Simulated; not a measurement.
Nudged elastic band run: Mg$_{8}$O$_{9}$

input.yaml

```yaml
crystal:
  lattice:
    - [0.0, 4.303, 4.303]
    - [4.303, 0.0, 4.303]
    - [4.303, 4.303, 0.0]
  atoms:
    - { symbol: Mg, position: [0.01720104, 0.01743907, -0.00237453] }
    - { symbol: O, position: [0.25690319, 0.25711137, 0.25699891] }
    - { symbol: Mg, position: [0.00413108, 0.00463997, 0.50457832] }
    - { symbol: O, position: [0.25680966, 0.25715357, 0.75711744] }
    - { symbol: Mg, position: [0.01681725, 0.49649958, -0.00359885] }
    - { symbol: O, position: [0.25684338, 0.75708239, 0.25703268] }
    - { symbol: Mg, position: [0.01721907, 0.49755419, 0.51748801] }
    - { symbol: O, position: [0.25692178, 0.75708163, 0.75702467] }
    - { symbol: Mg, position: [0.49650981, 0.01652729, -0.00324881] }
    - { symbol: O, position: [0.75686874, 0.25709027, 0.25706489] }
    - { symbol: Mg, position: [0.496858, 0.01768345, 0.51769557] }
    - { symbol: O, position: [0.75701352, 0.2569833, 0.7570039] }
    - { symbol: Mg, position: [0.50955755, 0.50950619, 0.00951038] }
    - { symbol: O, position: [0.70968812, 0.70908691, 0.20898663] }
    - { symbol: Mg, position: [0.49650801, 0.49681551, 0.51644054] }
    - { symbol: O, position: [0.75689927, 0.75702543, 0.757109] }
    - { symbol: O, position: [0.80423463, 0.80502797, 0.30515805] }
magnetization:
  spin_polarized: true
basis:
  ecutwfc: 420.0
kpoints:
  mp_grid: { grid: [3, 3, 3] }
hamiltonian:
  xc: pbe
  dispersion: d3bj
  pseudopotentials: { kind: paw, paw: { folder: soft_1 } }
scf:
  occupations: { method: gaussian, width: 0.05 }
  lower_state_search: "off"
neb:
  images: 5
  f_tol: 0.05
  initial_path: linear
  max_iterations: 28
  optimiser: fire
  final_atoms:
    - { symbol: Mg, position: [0.00789185, 0.00633828, 0.00715405] }
    - { symbol: O, position: [0.27200658, 0.24234624, 0.24336005] }
    - { symbol: Mg, position: [0.03875416, -0.02963646, 0.51536939] }
    - { symbol: O, position: [0.27169435, 0.24250933, 0.74323854] }
    - { symbol: Mg, position: [0.03881561, 0.51468051, -0.02897257] }
    - { symbol: O, position: [0.27170031, 0.74242932, 0.24328203] }
    - { symbol: Mg, position: [0.0275405, 0.48662087, 0.48739606] }
    - { symbol: O, position: [0.27184885, 0.74243971, 0.74322176] }
    - { symbol: Mg, position: [0.51583752, -0.00173628, -0.00089833] }
    - { symbol: O, position: [0.65296554, 0.24238001, 0.24322511] }
    - { symbol: Mg, position: [0.50468002, -0.02944911, 0.5151704] }
    - { symbol: O, position: [0.7716822, 0.24242634, 0.74333643] }
    - { symbol: Mg, position: [0.50468683, 0.51436825, -0.02860272] }
    - { symbol: O, position: [0.7717332, 0.74249668, 0.2431882] }
    - { symbol: Mg, position: [0.53568824, 0.47859658, 0.47933926] }
    - { symbol: O, position: [0.77169331, 0.74247424, 0.74322869] }
    - { symbol: O, position: [0.89120106, 1.2425999, 0.24322223] }
  order_check: true
```

Launched with:

```bash
$ dft run input.yaml --threads 4 --pin off --max-ram 10240MiB --backend cpu --events-out ev --progress --plain --runs-dir out
```

Output, in part (warnings, iteration lines):

```
NEB end point (image 0): max|allowed force component| = 1.864e-2 eV/Å (the criterion of neb.relax_end_points is 1.000e-2)
NEB iter   1: max|band force component| = 4.335e1 eV/Å  barrier→ = 9.5325 eV  barrier← = 9.5605 eV  Δτ_max = 0.2000 Å  (75 SCF iters)
NEB iter   2: max|band force component| = 8.747e0 eV/Å  barrier→ = 3.7543 eV  barrier← = 3.7823 eV  Δτ_max = 0.1447 Å  (42 SCF iters)
NEB iter   3: max|band force component| = 3.235e0 eV/Å  barrier→ = 2.6277 eV  barrier← = 2.6557 eV  Δτ_max = 0.0481 Å  (43 SCF iters)
NEB iter   4: max|band force component| = 1.956e0 eV/Å  barrier→ = 2.2192 eV  barrier← = 2.2472 eV  Δτ_max = 0.0749 Å  (40 SCF iters)
NEB iter   5: max|band force component| = 2.158e0 eV/Å  barrier→ = 1.7652 eV  barrier← = 1.7932 eV  Δτ_max = 0.0431 Å  (41 SCF iters)
NEB iter   6: max|band force component| = 1.464e0 eV/Å  barrier→ = 1.5780 eV  barrier← = 1.6060 eV  Δτ_max = 0.0533 Å  (37 SCF iters)
NEB iter   7: max|band force component| = 2.341e0 eV/Å  barrier→ = 1.3287 eV  barrier← = 1.3567 eV  Δτ_max = 0.0352 Å  (38 SCF iters)
NEB iter   8: max|band force component| = 1.253e0 eV/Å  barrier→ = 1.2109 eV  barrier← = 1.2389 eV  Δτ_max = 0.0419 Å  (34 SCF iters)
[... lines left out ...]
NEB iter  28: max|band force component| = 2.544e-1 eV/Å  barrier→ = 0.7646 eV  barrier← = 0.7926 eV  CI = image 2  Δτ_max = 0.0215 Å  (32 SCF iters)
Error: NEB band did not converge after 28 iterations: max|band force component| = 2.54e-1 eV/Å (threshold 5.0e-2); raise `neb.max_iterations` in a new run, which can start from the last band evaluated (`neb.initial_path`, with `crystal.atoms` and `neb.final_atoms` set to its first and last images), …
```

It did not converge within its limit. The band didn't meet its force threshold, so its energies are provisional: the largest band force was still 0.25 eV/Å, and over the last iterations the top moved between 0.76 and 0.78 eV.

Final band (atoms are numbered from 1 in the order of the input):

```csv
image,path coordinate (Å),energy (eV),Mg3–O10 (Å),Mg5–O10 (Å),Mg7–O17 (Å)
0,0.00,0.00,2.13,2.15,1.92
1,0.70,0.03,2.08,2.11,2.17
2,1.38,0.76,2.07,2.03,2.44
3,2.22,0.08,2.31,1.92,2.87
4,3.05,0.01,2.82,2.06,3.01
5,3.82,0.01,2.75,2.65,3.50
6,4.57,-0.03,2.87,2.87,3.13
```

Time of the run: 11 min on 4 threads of Arm Neoverse V2, with other jobs on the host, peak memory 1.9 GiB.
